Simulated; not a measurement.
# VRu (Pm-3m): relaxations under a series of pressures in Python

How does VRu (Pm-3m) give way under pressure? The task is relaxations under a series of pressures, for VRu (Pm-3m).

Computed with an electronic-structure code, driven from Python. Level of theory: DFT PBEsol, plane waves, PAW.

## (1) The structure

The structure is cubic, space group Pm-3m (No. 221). Conventional cell: a = 2.990 Å, b = 2.990 Å, c = 2.990 Å, α = 90.00°, β = 90.00°, γ = 90.00°. Around V (site symmetry m-3m) lie 8 Ru at 2.59 Å. Ru (site symmetry m-3m) has 8 V at 2.59 Å as nearest neighbours.

No structure file is read: the coordinates are typed or built in the script.

## (2) Script

Input file vru_compress.py:

```python
"""Cell of VRu under pressure."""

import warnings

import dft as az
import numpy as np
import pandas as pd

def edges_and_angles(cell):
    cell = np.asarray(cell)
    a, b, c = np.linalg.norm(cell, axis=1)
    cosines = cell[1] @ cell[2] / (b * c), cell[0] @ cell[2] / (a * c), cell[0] @ cell[1] / (a * b)
    return (a, b, c, *np.degrees(np.arccos(cosines)))

warnings.simplefilter("ignore", az.DeckWarning)

lattice = az.Lattice.of(
    (2.99, 0.0, 0.0),
    (0.0, 2.99, 0.0),
    (0.0, 0.0, 2.99),
)
sites = [
    ("V", (0.5, 0.5, 0.5)),
    ("Ru", (0.0, 0.0, 0.0)),
]
xtal = az.Crystal(lattice=lattice)
for symbol, position in sites:
    xtal = xtal.atom(symbol, position)
xtal = xtal.moments(V=1.5)

calc = (
    xtal.calculation()
    .functional("PBEsol")
    .pseudopotentials("paw")
    .basis(35 * az.Ry, density_ratio=6)
    .kpoints(6, 6, 6)
    .occupations("methfessel_paxton")  # fractional filling near the Fermi level
    .spin("collinear")  # spin-polarised run
    .scf(tolerance=1e-07, extra_bands=8)
)

# H = F + PV, with 1 GPa A^3 = 1/160.21766 eV
rows = []
for pressure in [0, 2, 4, 6, 8]:
    done = calc.relax(cell=True, pressure=pressure, force_tolerance=0.01).run()
    cell = done.lattice.cell_ang
    n_atoms = len(done.lattice.sites)
    volume = abs(np.linalg.det(cell)) / n_atoms
    enthalpy = done.report["free_energy_ev"] / n_atoms + pressure * volume / 160.21766
    rows.append((pressure, volume, enthalpy, *edges_and_angles(cell)))
    print(f"{pressure} GPa done: {volume:.4f} A^3/atom")

table = pd.DataFrame(rows, columns=["P_GPa", "V_A3_atom", "H_eV_atom", "a", "b", "c", "alpha", "beta", "gamma"])
print(table.round(4).to_string(index=False))
p, v = np.array([row[0] for row in rows], float), np.array([row[1] for row in rows])
print("mean bulk modulus between rows (GPa):", np.round(-np.diff(p) / np.diff(np.log(v)), 1))
```

## (3) The input behind the calls

The package turns the script's settings into the engine's input (first run):

```yaml
crystal:
  lattice:
    - [2.99, 0.0, 0.0]
    - [0.0, 2.99, 0.0]
    - [0.0, 0.0, 2.99]
  atoms:
    - { symbol: V, position: [0.5, 0.5, 0.5] }
    - { symbol: Ru, position: [0.0, 0.0, 0.0] }
basis:
  ecutwfc: 476.19925930478996
  ecutrho_ratio: 6
kpoints:
  mp_grid:
    grid: [6, 6, 6]
hamiltonian:
  xc: pbesol
  pseudopotentials:
    kind: paw
magnetization:
  spin_polarized: true
  per_species:
    V: 1.5
scf:
  n_extra_bands: 8
  convergence:
    dr2_threshold: 1.0e-07
  occupations:
    method: methfessel_paxton
relax:
  f_tol: 0.01
  cell:
    p_target: 0.0
```

## (4) Running it

Command:

```bash
$ python vru_compress.py
```

Standard output:

```text
0 GPa done: 13.0950 A^3/atom
2 GPa done: 13.0023 A^3/atom
4 GPa done: 12.9132 A^3/atom
6 GPa done: 12.8275 A^3/atom
8 GPa done: 12.7450 A^3/atom
 P_GPa  V_A3_atom  H_eV_atom      a      b      c  alpha  beta  gamma
     0    13.0950 -4351.1175 2.9697 2.9697 2.9697   90.0  90.0   90.0
     2    13.0023 -4350.9546 2.9627 2.9627 2.9627   90.0  90.0   90.0
     4    12.9132 -4350.7929 2.9559 2.9559 2.9559   90.0  90.0   90.0
     6    12.8275 -4350.6323 2.9493 2.9493 2.9493   90.0  90.0   90.0
     8    12.7450 -4350.4727 2.9430 2.9430 2.9430   90.0  90.0   90.0
mean bulk modulus between rows (GPa): [281.4 290.9 300.4 310.1]
```

Wall time 61 s (1 thread of Arm Neoverse V1, shared host); peak memory 0.46 GiB.

## (5) The runs side by side

One row for each of the 5 runs:

| run | pressure asked (GPa) | energy from run 1 (meV/atom) | final volume (Å³/atom) | pressure (GPa) | moment (μB/cell) | SCF cycles in all | CPU time (s) |
| --- | --- | --- | --- | --- | --- | --- | --- |
| 1 | 0 | 0.00 | 13.10 | 0.00 | 0.27 | 52 | 12 |
| 2 | 2 | 0.58 | 13.00 | 1.99 | 0.26 | 54 | 12 |
| 3 | 4 | 2.23 | 12.91 | 3.98 | 0.26 | 56 | 12 |
| 4 | 6 | 4.88 | 12.83 | 5.97 | 0.26 | 55 | 12 |
| 5 | 8 | 8.46 | 12.75 | 7.95 | 0.25 | 55 | 12 |

Energies are free energies F = E - TS of the smeared occupations. 

## (6) How the relaxation of run 1 went

Step by step:

```
step  E - E(step 1) (eV/cell)  largest force component (eV/Å)  pressure (GPa)  volume (Å³)
   1                   0.0000                          0.0000           -5.39        26.73
   2                  -0.0066                          0.0000            3.23        25.89
   3                  -0.0095                          0.0000           -0.12        26.20
   4                  -0.0095                          0.0000            0.00        26.19
   5                  -0.0093                          0.0000            0.00        26.19
```

Step 1 is the start. Step 5 repeats the geometry before it on a plane-wave basis chosen anew for that cell, so its energy need not be comparable with the rows above.

«Before» is this run's own start.

|  | before | after | change |
| --- | --- | --- | --- |
| a (Å) | 2.990 | 2.970 | -0.7 % |
| b (Å) | 2.990 | 2.970 | -0.7 % |
| c (Å) | 2.990 | 2.970 | -0.7 % |
| volume (Å³/atom) | 13.37 | 13.10 | -2.0 % |
| shortest distance (Å) | 2.589 | 2.572 | -0.7 % |
| space group (0.01 Å) | Pm-3m | Pm-3m | same |

The run keeps the 48 symmetry operations of the start, so it could not have lowered the symmetry.

## (7) How the relaxation of run 5 went

Relaxation path:

| step | E - E(step 1) (eV/cell) | largest force component (eV/Å) | pressure (GPa) | volume (Å³) |
| --- | --- | --- | --- | --- |
| 1 | 0.0000 | 0.0000 | -5.39 | 26.73 |
| 2 | 0.0733 | 0.0000 | 18.71 | 24.68 |
| 3 | 0.0042 | 0.0000 | 7.19 | 25.55 |
| 4 | 0.0072 | 0.0000 | 7.96 | 25.49 |
| 5 | 0.0076 | 0.0000 | 7.95 | 25.49 |

Step 1 is the start. Step 5 repeats the geometry before it on a plane-wave basis chosen anew for that cell, so its energy need not be comparable with the rows above.

«Before» is this run's own start.

|  | before | after | change |
| --- | --- | --- | --- |
| a (Å) | 2.990 | 2.943 | -1.6 % |
| b (Å) | 2.990 | 2.943 | -1.6 % |
| c (Å) | 2.990 | 2.943 | -1.6 % |
| volume (Å³/atom) | 13.37 | 12.75 | -4.6 % |
| shortest distance (Å) | 2.589 | 2.549 | -1.6 % |
| space group (0.01 Å) | Pm-3m | Pm-3m | same |

Forces and stress were held to the start's 48 operations: a distortion of lower symmetry was not tested.

Under a set pressure the enthalpy E + pV is minimised, so E itself may rise.

## (8) Summary of results

| quantity | value |
| --- | --- |
| bulk modulus between neighbouring pressures | 281.4 to 310.1 GPa |
| runs compared | 5 |
| range of energy | 8.46 meV/atom |

**Reading.** The crystal stiffens as it is compressed. The volume falls from 13.10 Å³ an atom at 0 GPa to 12.75 at 8 GPa, by 2.7 %. Between 0 and 2 GPa, -V dP/dV is about 281 GPa, a mean over that step. In run 1, over 3 moves the cell shrank by 2.0 % in volume, and the space group stayed Pm-3m. In run 5, the volume shrank by 4.6 % over 3 moves under the 8 GPa asked, and the space group stayed Pm-3m. Notes:
- At a fixed pressure a relaxation lowers the enthalpy F + PV, while F alone can rise.
- For a metal this k-point mesh is coarse: on a finer one energies can move by several to tens of meV an atom and pressures by half a GPa or more, differences at one mesh by less.
- The program warned that this SCF threshold is loose for forces or stresses.
- Symmetry holds the cell in this phase, so another phase that may be stable under pressure is not reached.
